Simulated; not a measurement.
# CuPt6: one candidate of a structure search, part 2 of 3

The task: take a trial cell of CuPt6 to zero force and stress.

DFT PBE, scalar-relativistic, plane waves, PAW.

### 3 A loose first relaxation

input.yaml: that of step 2 with these lines changed.

```diff
@@ -26 +26,6 @@
   eigenvalues: true
+relax:
+  adjacent_minimum: "off"
+  f_tol: 0.04
+  max_steps: 70
+  cell: { stress_tol: 0.4 }
```

Run with:

```console
dft run input.yaml --threads 1 --pin off --max-ram 2560MiB --backend cpu --events-out ev --progress --plain --runs-dir out
```

Log:

```text
Warning: RAYON_NUM_THREADS=1 ignored (pool sized by the plan → 1); use --threads N
Engine: dft, x86_64-unknown-linux-gnu
Pseudopotentials: kind: paw
Pseudopotential: Cu, paw, valence charge 19, recommended cutoff 420 eV (normal), Cu.paw
Pseudopotential: Pt, paw, valence charge 18, recommended cutoff 420 eV (normal), Pt.paw
Functional definition: PBE
  parameter kappa = 0.804
  parameter beta = 0.06672455060314922
  exchange = pbe_x(kappa = kappa, mu = beta*pi^2/3)
  correlation = pbe_c(beta = beta)
Crystal: 7 atoms, lattice volume = 102.325 Å³
Basis set: ecut = 420 eV, 2007 PW (Γ), exchange–correlation on 64×64×64 points (8 copies of the dense FFT grid, shifted against one another)
Bands: 77, of which v1, the nominal top of the filled ones, is band 64 counted from 1 (63 counted from 0)
Symmetry: 48 space group operations
Space group: Pm-3m (ITA 221), of the structure as read, at distance tolerance 4.7e-5 Å
k-points: 10 of 64
Non-local potential: Cu, projectors of the file, l = 0: 3, l = 1: 2, l = 2: 3, l = 3: 1
Non-local potential: Pt, projectors of the file, l = 0: 3, l = 1: 2, l = 2: 2, l = 3: 1
PAW form: soft (Blöchl's): semilocal exchange-correlation on the pseudo side does not see the compensation charge
PAW one-centre angular grid: Cu, 590 points (default); XC on 64 Gauss nodes
PAW one-centre angular grid: Pt, 590 points (default); XC on 64 Gauss nodes
Initial density: superposition of atomic densities (neutral atoms: chi_scale 0, normalization atom), corrected by the library's trained network
Initial wavefunctions: pseudopotential atomic-orbital guess
Functional: x = pbe(κ = 0.804, μ = 0.2195149727645171), c = pbe(β = 0.06672455060314922)
SCF iter   1: F=—  HF=-81671.044881 eV  |F-HF|=—  |Δ(HF+E_count)|=         —  Δρ=4.14e-2  dr2=7.48e-1  ethr=1.77e-3  ⟨swp⟩=6.6  Hψ=3279  notcnv=0  defer=17
preconditioner: auto → LDOS  [insulator: Δε(μ)=0.163 eV  Ē_g=12.075 eV  σ=0.100 eV  W_gap=0.62  n_scr=32 (ndim 8)  ℏωp=30.9 eV  f_vac=0.028  D(μ)=6.21/eV (n_scr^D=80)  ε∞_Penn≈7.6  β→1.0]
SCF iter   2: F=—  HF=-81671.272849 eV  |F-HF|=—  |Δ(HF+E_count)|=   2.28e-1  Δρ=4.79e-2  dr2=1.56e0  ethr=5.89e-4  ⟨swp⟩=2.8  Hψ=1618  notcnv=0  defer=59  recentre
SCF iter   3: F=—  HF=-81671.079618 eV  |F-HF|=—  |Δ(HF+E_count)|=   1.93e-1  Δρ=2.11e-2  dr2=2.17e-1  ethr=5.89e-4  ⟨swp⟩=2.0  Hψ=1601  notcnv=0  defer=52
SCF iter   4: F=—  HF=-81671.020646 eV  |F-HF|=—  |Δ(HF+E_count)|=   5.90e-2  Δρ=2.84e-3  dr2=3.87e-3  ethr=1.71e-4  ⟨swp⟩=2.0  Hψ=1590  notcnv=0  defer=59
SCF iter   5: F=—  HF=-81671.020436 eV  |F-HF|=—  |Δ(HF+E_count)|=   2.10e-4  Δρ=6.09e-4  dr2=3.47e-4  ethr=3.04e-6  ⟨swp⟩=2.0  Hψ=1090  notcnv=0  defer=59
SCF iter   6: F=—  HF=-81671.020493 eV  |F-HF|=—  |Δ(HF+E_count)|=   5.70e-5  Δρ=2.79e-4  dr2=9.24e-5  ethr=2.73e-7  ⟨swp⟩=1.8  Hψ=748  notcnv=0  defer=59
SCF iter   7: F=—  HF=-81671.020299 eV  |F-HF|=—  |Δ(HF+E_count)|=   1.94e-4  Δρ=4.87e-5  dr2=2.83e-6  ethr=7.27e-8  ⟨swp⟩=2.0  Hψ=807  notcnv=0  defer=59
SCF iter   8: F=—  HF=-81671.020299 eV  |F-HF|=—  |Δ(HF+E_count)|=   2.49e-7  Δρ=1.20e-5  dr2=1.43e-7  ethr=2.23e-9  ⟨swp⟩=2.0  Hψ=883  notcnv=0  defer=59
SCF iter   9: F=-81671.020299 eV  HF=-81671.020299 eV  |F-HF|=8.15e-10  |Δ(HF+E_count)|=   1.02e-8  Δρ=2.05e-6  dr2=1.94e-9  ethr=7.87e-11  ⟨swp⟩=10.6  Hψ=3158  notcnv=0
SCF 1 converged in 9 iterations: F = -81671.020299 eV  dr2 = 1.94e-9
relax step   1: F+E_penalty+E_count = -81671.02029922 eV  Δ(F+E_penalty+E_count) = +0.000e0 eV  max|allowed force component| = 3.711e1 eV/Å  Δτ_max = 0.0000 Å  P = +440.012 GPa  Ω = 102.325 Å³  (9 SCF iters, dr2 threshold 1.00e-7 eV, accepted)
Crystal: 7 atoms, lattice volume = 118.029 Å³
Basis set: ecut = 420 eV, 2325 PW (Γ), exchange–correlation on 64×64×64 points (8 copies of the dense FFT grid, shifted against one another)
Initial density: handed on by an earlier stage of this run
Initial wavefunctions: those handed on with the density
iter 1 solved again at ethr=1.48e-3 eV; its pass at ethr=3.10e-3 eV (dr2=1.88e0 eV) is discarded
SCF iter   1: F=—  HF=-81707.197690 eV  |F-HF|=—  |Δ(HF+E_count)|=         —  Δρ=6.09e-2  dr2=1.88e0  ethr=1.48e-3  ⟨swp⟩=1.0  Hψ=3852  notcnv=0
preconditioner: auto → LDOS  [metal: Δε(μ)=0.091 eV  Ē_g=10.546 eV  σ=0.100 eV  W_gap=0.46  n_scr=32 (ndim 8)  ℏωp=28.8 eV  f_vac=0.039  D(μ)=7.22/eV (n_scr^D=80)  β→1.0]
SCF iter   2: F=—  HF=-81706.739945 eV  |F-HF|=—  |Δ(HF+E_count)|=   4.58e-1  Δρ=2.22e-2  dr2=4.23e-1  ethr=1.48e-3  ⟨swp⟩=3.0  Hψ=1601  notcnv=0  defer=1
SCF iter   3: F=—  HF=-81706.609628 eV  |F-HF|=—  |Δ(HF+E_count)|=   1.30e-1  Δρ=7.87e-3  dr2=4.13e-2  ethr=3.33e-4  ⟨swp⟩=2.1  Hψ=1409  notcnv=0  defer=60
SCF iter   4: F=—  HF=-81706.609244 eV  |F-HF|=—  |Δ(HF+E_count)|=   3.85e-4  Δρ=7.65e-3  dr2=4.07e-2  ethr=3.25e-5  ⟨swp⟩=2.6  Hψ=1415  notcnv=0  defer=60
SCF iter   5: F=—  HF=-81706.601519 eV  |F-HF|=—  |Δ(HF+E_count)|=   7.73e-3  Δρ=6.49e-4  dr2=3.99e-4  ethr=3.20e-5  ⟨swp⟩=2.2  Hψ=1475  notcnv=0  defer=60
SCF iter   6: F=—  HF=-81706.601563 eV  |F-HF|=—  |Δ(HF+E_count)|=   4.41e-5  Δρ=3.26e-4  dr2=1.14e-4  ethr=3.14e-7  ⟨swp⟩=2.0  Hψ=1056  notcnv=0  defer=60
SCF iter   7: F=—  HF=-81706.601555 eV  |F-HF|=—  |Δ(HF+E_count)|=   7.17e-6  Δρ=3.75e-5  dr2=1.14e-6  ethr=8.96e-8  ⟨swp⟩=2.0  Hψ=803  notcnv=0  defer=60
SCF iter   8: F=-81706.601556 eV  HF=-81706.601556 eV  |F-HF|=4.54e-9  |Δ(HF+E_count)|=   3.64e-7  Δρ=7.14e-6  dr2=4.82e-8  ethr=5.51e-10  ⟨swp⟩=10.1  Hψ=3385  notcnv=0
SCF 2 converged in 8 iterations: F = -81706.601556 eV  dr2 = 4.82e-8
relax step   2: F+E_penalty+E_count = -81706.60155587 eV  Δ(F+E_penalty+E_count) = -3.558e1 eV  max|allowed force component| = 1.871e1 eV/Å  Δτ_max = 0.0876 Å  P = +244.735 GPa  Ω = 118.029 Å³  energy of the carried Pulay correction = -2.654e-2 eV  (8 SCF iters, dr2 threshold 7.00e-7 eV, accepted)
Crystal: 7 atoms, lattice volume = 135.298 Å³
Basis set: ecut = 420 eV, 2601 PW (Γ), exchange–correlation on 64×64×64 points (8 copies of the dense FFT grid, shifted against one another)
iter 1 solved again at ethr=5.99e-4 eV; its pass at ethr=3.10e-3 eV (dr2=7.61e-1 eV) is discarded
SCF iter   1: F=—  HF=-81728.979504 eV  |F-HF|=—  |Δ(HF+E_count)|=         —  Δρ=2.89e-2  dr2=7.63e-1  ethr=5.99e-4  ⟨swp⟩=1.7  Hψ=3915  notcnv=0
preconditioner: auto → LDOS  [metal: Δε(μ)=0.066 eV  Ē_g=9.316 eV  σ=0.100 eV  W_gap=0.35  n_scr=32 (ndim 8)  ℏωp=26.9 eV  f_vac=0.088  D(μ)=7.33/eV (n_scr^D=80)  β→1.0]
SCF iter   2: F=—  HF=-81728.789828 eV  |F-HF|=—  |Δ(HF+E_count)|=   1.90e-1  Δρ=1.47e-2  dr2=2.75e-1  ethr=5.99e-4  ⟨swp⟩=3.0  Hψ=1486  notcnv=0
SCF iter   3: F=—  HF=-81728.739028 eV  |F-HF|=—  |Δ(HF+E_count)|=   5.08e-2  Δρ=2.84e-3  dr2=9.67e-3  ethr=2.16e-4  ⟨swp⟩=2.0  Hψ=1322  notcnv=0  defer=47
SCF iter   4: F=—  HF=-81728.738187 eV  |F-HF|=—  |Δ(HF+E_count)|=   8.41e-4  Δρ=7.54e-4  dr2=4.67e-4  ethr=7.62e-6  ⟨swp⟩=2.0  Hψ=1127  notcnv=0  defer=47
SCF iter   5: F=—  HF=-81728.738816 eV  |F-HF|=—  |Δ(HF+E_count)|=   6.29e-4  Δρ=5.90e-4  dr2=2.90e-4  ethr=3.68e-7  ⟨swp⟩=2.0  Hψ=1349  notcnv=0  defer=47
SCF iter   6: F=—  HF=-81728.738783 eV  |F-HF|=—  |Δ(HF+E_count)|=   3.28e-5  Δρ=3.79e-4  dr2=1.05e-4  ethr=2.29e-7  ⟨swp⟩=2.0  Hψ=1335  notcnv=0  defer=47
SCF iter   7: F=—  HF=-81728.738768 eV  |F-HF|=—  |Δ(HF+E_count)|=   1.52e-5  Δρ=1.33e-4  dr2=1.28e-5  ethr=8.28e-8  ⟨swp⟩=2.0  Hψ=785  notcnv=0  defer=47
SCF iter   8: F=-81728.738766 eV  HF=-81728.738766 eV  |F-HF|=3.30e-7  |Δ(HF+E_count)|=   1.70e-6  Δρ=2.56e-5  dr2=4.66e-7  ethr=5.51e-10  ⟨swp⟩=8.2  Hψ=3757  notcnv=0
SCF 3 converged in 8 iterations: F = -81728.738766 eV  dr2 = 4.66e-7
relax step   3: F+E_penalty+E_count = -81728.73876611 eV  Δ(F+E_penalty+E_count) = -2.214e1 eV  max|allowed force component| = 1.177e0 eV/Å  Δτ_max = 0.0372 Å  P = +139.350 GPa  Ω = 135.298 Å³  energy of the carried Pulay correction = -5.171e-2 eV  (8 SCF iters, dr2 threshold 7.00e-7 eV, accepted)
[... from here on, the SCF cycles and remarks between the steps are left out ...]
relax step   4: F+E_penalty+E_count = -81740.85336035 eV  Δ(F+E_penalty+E_count) = -1.211e1 eV  max|allowed force component| = 1.721e-1 eV/Å  Δτ_max = 0.0088 Å  P = +72.138 GPa  Ω = 154.139 Å³  energy of the carried Pulay correction = -7.538e-2 eV  (8 SCF iters, dr2 threshold 7.00e-7 eV, accepted)
relax step   5: F+E_penalty+E_count = -81746.89632250 eV  Δ(F+E_penalty+E_count) = -6.043e0 eV  max|allowed force component| = 9.449e-1 eV/Å  Δτ_max = 0.0096 Å  P = +23.757 GPa  Ω = 175.201 Å³  energy of the carried Pulay correction = -9.817e-2 eV  (7 SCF iters, dr2 threshold 7.00e-7 eV, accepted)
relax step   6: F+E_penalty+E_count = -81747.81564966 eV  Δ(F+E_penalty+E_count) = -9.193e-1 eV  max|allowed force component| = 7.685e-1 eV/Å  Δτ_max = 0.0026 Å  P = +1.476 GPa  Ω = 187.462 Å³  energy of the carried Pulay correction = -1.100e-1 eV  (7 SCF iters, dr2 threshold 7.00e-7 eV, accepted)
relax step   7: F+E_penalty+E_count = -81747.82517144 eV  Δ(F+E_penalty+E_count) = -9.522e-3 eV  max|allowed force component| = 5.498e-1 eV/Å  Δτ_max = 0.0013 Å  P = +0.130 GPa  Ω = 188.212 Å³  energy of the carried Pulay correction = -1.107e-1 eV  (5 SCF iters, dr2 threshold 7.00e-7 eV, accepted)
relax step   8: F+E_penalty+E_count = -81747.83309226 eV  Δ(F+E_penalty+E_count) = -7.921e-3 eV  max|allowed force component| = 2.935e-3 eV/Å  Δτ_max = 0.0039 Å  P = +0.018 GPa  Ω = 188.192 Å³  energy of the carried Pulay correction = -1.106e-1 eV  (6 SCF iters, dr2 threshold 7.00e-7 eV, accepted)
relax step   9: F+E_penalty+E_count = -81750.94773634 eV  Δ(F+E_penalty+E_count) = -3.115e0 eV  max|allowed force component| = 2.228e-1 eV/Å  Δτ_max = 0.0000 Å  P = +22.802 GPa  Ω = 188.192 Å³  stress off target by 2.28e1 GPa  SCF on the basis re-selected at this cell (its energy is not comparable with the rows above)  (15 SCF iters)
relax step  10: F+E_penalty+E_count = -81752.54875320 eV  Δ(F+E_penalty+E_count) = -1.601e0 eV  max|allowed force component| = 8.663e-2 eV/Å  Δτ_max = 0.0054 Å  P = +10.985 GPa  Ω = 203.781 Å³  energy of the carried Pulay correction = -7.488e-3 eV  (8 SCF iters, dr2 threshold 7.00e-7 eV, accepted)
relax step  11: F+E_penalty+E_count = -81753.28738275 eV  Δ(F+E_penalty+E_count) = -7.386e-1 eV  max|allowed force component| = 3.684e-2 eV/Å  Δτ_max = 0.0103 Å  P = -0.182 GPa  Ω = 229.055 Å³  energy of the carried Pulay correction = -2.598e-2 eV  (9 SCF iters, dr2 threshold 7.00e-7 eV, accepted)
Basis set: ecut = 420 eV, 4457 PW (Γ), exchange–correlation on 90×90×90 points (8 copies of the dense FFT grid, shifted against one another)
iter 1 solved again at ethr=1.28e-6 eV; its pass at ethr=3.10e-3 eV (dr2=1.62e-3 eV) is discarded
SCF iter   1: F=—  HF=-81753.215027 eV  |F-HF|=—  |Δ(HF+E_count)|=         —  Δρ=1.15e-3  dr2=1.36e-3  ethr=1.28e-6  ⟨swp⟩=2.9  Hψ=4375  notcnv=0
preconditioner: auto → LDOS  [metal: Δε(μ)=0.042 eV  Ē_g=5.914 eV  σ=0.100 eV  W_gap=0.23  n_scr=56 (ndim 8)  ℏωp=20.7 eV  f_vac=0.334  D(μ)=11.63/eV (n_scr^D=92)  β→1.0]
SCF iter   2: F=—  HF=-81753.302609 eV  |F-HF|=—  |Δ(HF+E_count)|=   8.76e-2  Δρ=8.50e-4  dr2=1.67e-3  ethr=1.07e-6  ⟨swp⟩=2.0  Hψ=1529  notcnv=0
SCF iter   3: F=—  HF=-81753.301605 eV  |F-HF|=—  |Δ(HF+E_count)|=   1.00e-3  Δρ=3.66e-4  dr2=7.74e-4  ethr=1.07e-6  ⟨swp⟩=2.0  Hψ=852  notcnv=0
SCF iter   4: F=—  HF=-81753.299129 eV  |F-HF|=—  |Δ(HF+E_count)|=   2.48e-3  Δρ=2.35e-4  dr2=1.43e-4  ethr=6.09e-7  ⟨swp⟩=1.5  Hψ=775  notcnv=0
SCF iter   5: F=—  HF=-81753.302220 eV  |F-HF|=—  |Δ(HF+E_count)|=   3.09e-3  Δρ=7.00e-5  dr2=1.25e-5  ethr=1.12e-7  ⟨swp⟩=2.0  Hψ=1053  notcnv=0
SCF iter   6: F=—  HF=-81753.302341 eV  |F-HF|=—  |Δ(HF+E_count)|=   1.21e-4  Δρ=2.90e-5  dr2=6.27e-6  ethr=9.85e-9  ⟨swp⟩=2.0  Hψ=1122  notcnv=0
SCF iter   7: F=—  HF=-81753.302123 eV  |F-HF|=—  |Δ(HF+E_count)|=   2.18e-4  Δρ=1.66e-5  dr2=1.85e-6  ethr=4.93e-9  ⟨swp⟩=1.0  Hψ=770  notcnv=0
SCF iter   8: F=—  HF=-81753.302124 eV  |F-HF|=—  |Δ(HF+E_count)|=   3.36e-7  Δρ=1.97e-6  dr2=9.85e-9  ethr=1.46e-9  ⟨swp⟩=1.9  Hψ=897  notcnv=0
SCF iter   9: F=—  HF=-81753.302124 eV  |F-HF|=—  |Δ(HF+E_count)|=   2.95e-8  Δρ=1.85e-6  dr2=2.05e-8  ethr=3.53e-12  ⟨swp⟩=4.8  Hψ=2654  notcnv=0
SCF iter  10: F=-81753.302124 eV  HF=-81753.302124 eV  |F-HF|=3.49e-10  |Δ(HF+E_count)|=   1.34e-9  Δρ=2.61e-7  dr2=5.17e-10  ethr=3.53e-12  ⟨swp⟩=2.5  Hψ=2476  notcnv=0
SCF 12 converged in 10 iterations: F = -81753.302124 eV  dr2 = 5.17e-10
relax step  12: F+E_penalty+E_count = -81753.30212382 eV  Δ(F+E_penalty+E_count) = -1.474e-2 eV  max|allowed force component| = 3.788e-2 eV/Å  Δτ_max = 0.0000 Å  P = -0.167 GPa  Ω = 229.055 Å³  stress off target by 1.67e-1 GPa  SCF on the basis re-selected at this cell (its energy is not comparable with the rows above)  (10 SCF iters)
basis re-selected at this cell: Δ(F+E_penalty+E_count) = -1.474e-2 eV, ΔP = +0.015 GPa vs the last step (what re-selecting the basis moved, of the pressure what is left beyond the Pulay correction that the steps carried, after the strain that the cell walked since its last selection, with what the two solves' SCF thresholds leave and, on support functions, any second-order correction that the steps lacked; it is no measure of the basis error at this ecutwfc). The dense FFT grid was sized anew with the basis: this SCF ran on 45×45×45 points, the steps before it on 40×40×40, so part of this shift can come from that change (see relax.cell in the input reference). This SCF's stress stands 1.67e-1 GPa from its target on what of the cell is left free (relax.cell.stress_tol is 4.00e-1 GPa) and its largest allowed force component is 3.79e-2 eV/Å (relax.f_tol is 4.00e-2 eV/Å): within both
SCF converged after 10 iterations
Free energy (F): -81753.302124 eV
Harris-Foulkes:  -81753.302124 eV  (|F-HF|=3.49e-10)
Internal energy: -81753.243735 eV  (E = F + TS)
E sigma→0 (E₀):  -81753.272929 eV
Entropy (-TS):   -0.058389 eV (-8.341 meV/atom)
Fermi energy:    7.237300 eV
--- Per-component energies (eV) ---
  E_band       = -2958.135333
  E_kinetic    = 4120.379464
  E_local      = -26362.726335  (includes V_loc(G=0)·N_el)
  E_nonlocal   = 1620.948109
  E_hartree    = 10906.039976
  E_xc         = -1645.133401
  E_vxc        = -1911.073003  (∫ρ·V_xc dr)
  E_paw        = -58415.613893  (= ΣΔE_a)
  E_vpaw       = -2237.748452  (= ΣTr[D̂ρ^β])
  E_aug_tail   = 0.001472  (compensation charges beyond the density's cutoff)
  E_ewald      = -11977.139126
  E_smearing   = -0.058389  (= −TS)
  E_closure    = -0.000000  (closes the sum)
  Σ components = -81753.302124   (vs F -81753.302124, Δ=0.00e0)
--- Forces (eV/Å), atoms counted from 1 ---
  atom   1  Cu    -0.00000000    -0.00000000     0.00000000
  atom   2  Pt     0.03788263    -0.00000000     0.00000000
  atom   3  Pt    -0.03788263     0.00000000    -0.00000000
  atom   4  Pt     0.00000000     0.00000000     0.03788263
  atom   5  Pt    -0.00000000     0.00000000    -0.03788263
  atom   6  Pt     0.00000000    -0.03788263    -0.00000000
  atom   7  Pt    -0.00000000     0.03788263     0.00000000
  max |Σ_I F_I| component: 4.39e-17 eV/Å
--- Stress (GPa, compression-positive) ---
       -0.166947      -0.000000      -0.000000
       -0.000000      -0.166947      -0.000000
       -0.000000      -0.000000      -0.166947
  P = ⅓ Tr σ = -0.1669 GPa (-1.669 kbar)
--- Band table (eV; the first three rows and the last of 10) ---
  k-point 0: bands = ["-103.3880", "-90.8898", "-90.8514", "-90.8514", "-90.8271", "-90.8271", "-90.8271", "-60.8378", "-60.8378", "-60.8378", "-45.9197", "-45.5445", "-45.5445", "-45.2441", "-45.2441", "-45.2441", "-45.0019", "-45.0019", "-45.0019", "-44.9059", "-44.9059", "-44.9059", "-44.8756", "-44.8756", "-44.8756", "-44.7502", "-44.7502", "-44.7502", "-1.1781", "2.0097", "2.0097", "2.0097", "2.4935", "3.1659", "3.1659", "3.1659", "3.3080", "3.3080", "3.5474", "3.5474", "3.7177", "3.7214", "3.7214", "3.7214", "5.4446", "5.4446", "5.4446", "5.4909", "5.4909", "5.4909", "5.6232", "5.6232", "5.6232", "6.2595", "6.2595", "6.2835", "6.2835", "6.2835", "6.4480", "6.4480", "6.9182", "7.2027", "8.0150", "8.0150", "8.0947", "8.0947", "8.0947", "8.3013", "8.3013", "8.3013", "9.8553", "12.6910", "12.6910", "12.6910", "13.4023", "13.4023", "13.4023"]
  k-point 1: bands = ["-103.3880", "-90.8870", "-90.8576", "-90.8514", "-90.8271", "-90.8271", "-90.8238", "-60.8378", "-60.8378", "-60.8378", "-45.8899", "-45.6168", "-45.5445", "-45.2419", "-45.2419", "-45.1816", "-45.0176", "-45.0176", "-45.0019", "-44.9059", "-44.8969", "-44.8969", "-44.8957", "-44.8613", "-44.8613", "-44.7600", "-44.7600", "-44.7502", "-0.9631", "1.5967", "2.1100", "2.1100", "2.6300", "2.8292", "2.8292", "3.1949", "3.3365", "3.4602", "3.5433", "3.5901", "3.6413", "3.7295", "4.0632", "4.0632", "5.1763", "5.1872", "5.1872", "5.4112", "5.5183", "5.5183", "5.6078", "5.9319", "5.9319", "6.2686", "6.2693", "6.2789", "6.2809", "6.2809", "6.3353", "6.4477", "6.6158", "7.0147", "7.3253", "7.3253", "7.7019", "8.0495", "8.0947", "8.9589", "9.1324", "9.1324", "10.4791", "11.7954", "11.7954", "12.9662", "13.3502", "13.3502", "13.4526"]
  k-point 2: bands = ["-103.3880", "-90.8829", "-90.8642", "-90.8514", "-90.8271", "-90.8271", "-90.8212", "-60.8378", "-60.8378", "-60.8378", "-45.8433", "-45.6949", "-45.5445", "-45.2396", "-45.2396", "-45.1234", "-45.0303", "-45.0303", "-45.0019", "-44.9226", "-44.9059", "-44.8937", "-44.8937", "-44.8401", "-44.8401", "-44.7740", "-44.7740", "-44.7502", "-0.6769", "1.1526", "2.3517", "2.3517", "2.4520", "2.4520", "2.8009", "3.2337", "3.3568", "3.4963", "3.5595", "3.6187", "3.6270", "3.7685", "4.3512", "4.3512", "4.7801", "4.9942", "4.9942", "5.2020", "5.5242", "5.5242", "5.8630", "6.1144", "6.2508", "6.2508", "6.2750", "6.2775", "6.2860", "6.3320", "6.3532", "6.3532", "6.4475", "6.7400", "6.7400", "7.0920", "7.8175", "8.0873", "8.0947", "8.6712", "9.8579", "9.8579", "10.8442", "10.8442", "12.0419", "12.4946", "13.2030", "13.5064", "13.5112"]
  k-point 9: bands = ["-103.3879", "-90.8642", "-90.8642", "-90.8642", "-90.8528", "-90.8143", "-90.8143", "-60.8378", "-60.8378", "-60.8378", "-45.6932", "-45.6932", "-45.6932", "-45.4334", "-45.0533", "-45.0533", "-45.0533", "-45.0413", "-45.0413", "-44.8721", "-44.8721", "-44.8721", "-44.8535", "-44.8535", "-44.8535", "-44.8032", "-44.8032", "-44.8032", "1.1139", "1.5505", "1.5505", "1.5505", "2.0018", "2.0018", "2.0018", "3.2551", "3.5116", "3.8192", "3.8192", "3.8192", "4.0294", "4.0294", "4.2801", "4.2801", "4.2801", "5.0844", "5.0844", "5.0844", "5.3963", "5.3963", "5.3963", "5.9287", "5.9287", "6.1847", "6.1847", "6.1847", "6.2855", "6.2855", "6.7003", "6.7003", "6.7003", "7.3025", "7.3025", "7.3025", "7.4144", "7.4307", "7.5161", "7.5161", "8.9127", "8.9127", "8.9127", "14.1846", "14.1846", "14.1846", "14.6149", "14.6149", "14.6149"]
--- Relaxed structure (10 steps of the walk, 10 accepted, 2 SCFs on fresh bases) ---
  F+E_penalty+E_count = -81753.30212382 eV   max|allowed force component| = 3.788e-2 eV/Å   (the final SCF, on the basis selected at the relaxed cell)
  cell:  # Å, volume = 229.0551 Å³
    - [6.118524248406565, -3.20837860787634e-33, -2.8257003402806462e-33]
    - [-3.721959926379603e-33, 6.1185242484065645, 7.703719777548943e-34]
    - [-2.5779374776433186e-34, 7.703719777548943e-34, 6.118524248406565]
  atoms:
    - { symbol: Cu, position: [3.112759465652346e-19, 4.900940435282334e-19, 8.543531299343531e-19] }
    - { symbol: Pt, position: [0.8023594833189619, 0.4999999999999999, 0.5] }
    - { symbol: Pt, position: [0.19764051668103813, 0.4999999999999999, 0.5] }
    - { symbol: Pt, position: [0.5, 0.4999999999999999, 0.8023594833189619] }
    - { symbol: Pt, position: [0.5, 0.4999999999999999, 0.19764051668103813] }
    - { symbol: Pt, position: [0.5, 0.1976405166810381, 0.5] }
    - { symbol: Pt, position: [0.5, 0.8023594833189617, 0.5] }
```

It took 99 s on 1 thread of Intel Xeon Platinum 8259CL at 2.50GHz (Skylake/Cascade Lake), shared host; peak memory 0.61 GiB.

Step by step:

| step | E - E(step 1) (eV/cell) | largest force component (eV/Å) | pressure (GPa) | volume (Å³) |
| --- | --- | --- | --- | --- |
| 1 | 0.0000 | 37.1064 | 440.01 | 102.33 |
| 2 | -35.5813 | 18.7093 | 244.73 | 118.03 |
| 3 | -57.7185 | 1.1769 | 139.35 | 135.30 |
| 4 | -69.8331 | 0.1721 | 72.14 | 154.14 |
| 5 | -75.8760 | 0.9449 | 23.76 | 175.20 |
| 6 | -76.7954 | 0.7685 | 1.48 | 187.46 |
| 7 | -76.8049 | 0.5498 | 0.13 | 188.21 |
| 8 | -76.8128 | 0.0029 | 0.02 | 188.19 |
| 9 | -79.9274 | 0.2228 | 22.80 | 188.19 |
| 10 | -81.5285 | 0.0866 | 10.98 | 203.78 |
| 11 | -82.2671 | 0.0368 | -0.18 | 229.06 |
| 12 | -82.2818 | 0.0379 | -0.17 | 229.06 |

Step 1 is the start. Steps 9, 12 each repeat the geometry before them on a plane-wave basis chosen anew, so the energy can jump there without any move.

|  | before | after | change |
| --- | --- | --- | --- |
| a (Å) | 4.677 | 6.119 | +30.8 % |
| b (Å) | 4.677 | 6.119 | +30.8 % |
| c (Å) | 4.677 | 6.119 | +30.8 % |
| volume (Å³/atom) | 14.62 | 32.72 | +123.8 % |
| shortest distance (Å) | 1.887 | 2.419 | +28.2 % |
| space group (0.01 Å) | Pm-3m | Pm-3m | same |

Forces and stress were held to the start's 48 operations: a distortion of lower symmetry was not tested.

(Part 2 of 3 ends here.)
